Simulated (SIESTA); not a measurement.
# VOs in SIESTA: tuning mpi ranks

Input of the first run (mpi ranks 1); the others differ in this setting and in those tied to it:

File VOs.fdf:

```
SystemName                      VOs
SystemLabel                     VOs
NumberOfSpecies                 2
NumberOfAtoms                   2
%block ChemicalSpeciesLabel
  1  76 Os
  2  23 V
%endblock ChemicalSpeciesLabel

LatticeConstant                 1.0 Ang
%block LatticeVectors
     3.0165735900     0.0000000000     0.0000000000
     0.0000000000     3.0165735900     0.0000000000
     0.0000000000     0.0000000000     3.0165735900
%endblock LatticeVectors
AtomicCoordinatesFormat         Fractional
%block AtomicCoordinatesAndAtomicSpecies
     0.4946780000     0.4941500000     0.5098670000  1  Os
    -0.0048000000     0.0064060000    -0.0007480000  2  V
%endblock AtomicCoordinatesAndAtomicSpecies

%block kgrid.MonkhorstPack
    6   0   0  0.0
    0   6   0  0.0
    0   0   6  0.0
%endblock kgrid.MonkhorstPack
XC.Functional                   GGA
XC.Authors                      PBEsol
PAO.BasisSize                   SZP
PAO.EnergyShift                 0.003 Ry
Mesh.Cutoff                     800 Ry
Spin                            polarized
%block DM.InitSpin
    1   1.000
    2   2.000
%endblock DM.InitSpin
OccupationFunction              FD
ElectronicTemperature           0.05 eV
MaxSCFIterations                100
SCF.MustConverge                false
SCF.Mixer.Method                Pulay
SCF.Mixer.Weight                0.1
SCF.Mixer.History               10
SCF.DM.Tolerance                5.0e-05
SCF.H.Tolerance                 1.0e-03 eV
WriteForces                     true
Charge.Mulliken                 end
```

Potentials or basis: PseudoDojo 0.4 standard (PBEsol files), SZP (energy shift 0.003 Ry).

Launch:

```sh
$ siesta < VOs.fdf > VOs.out 2>&1
```

The cell isn't the ideal one: atoms moved at random, drawn with an rms of 0.05 Å.

The cell comes from a database or a generator and needn't be the stable form of this composition.

Hardware: Arm Neoverse N1.

Problem. The values tried are 1, 2, 4, 8, 16, 32. Which gives the shortest run?

Solution. Fastest here: 16 (28 s); slowest of those that converged: 1 (310 s). These are single runs, one after another on one machine, so differences under about a fifth mean little.

```csv
mpi ranks,energy less the last converged row (meV/atom),SCF cycles,wall time (s)
1,0.00,34,310
2,0.00,34,160
4,0.00,34,85
8,0.00,34,47
16,0.00,34,28
32,refused,-,-
```

 The run has no spin-orbit coupling, so splittings on Os are missing.
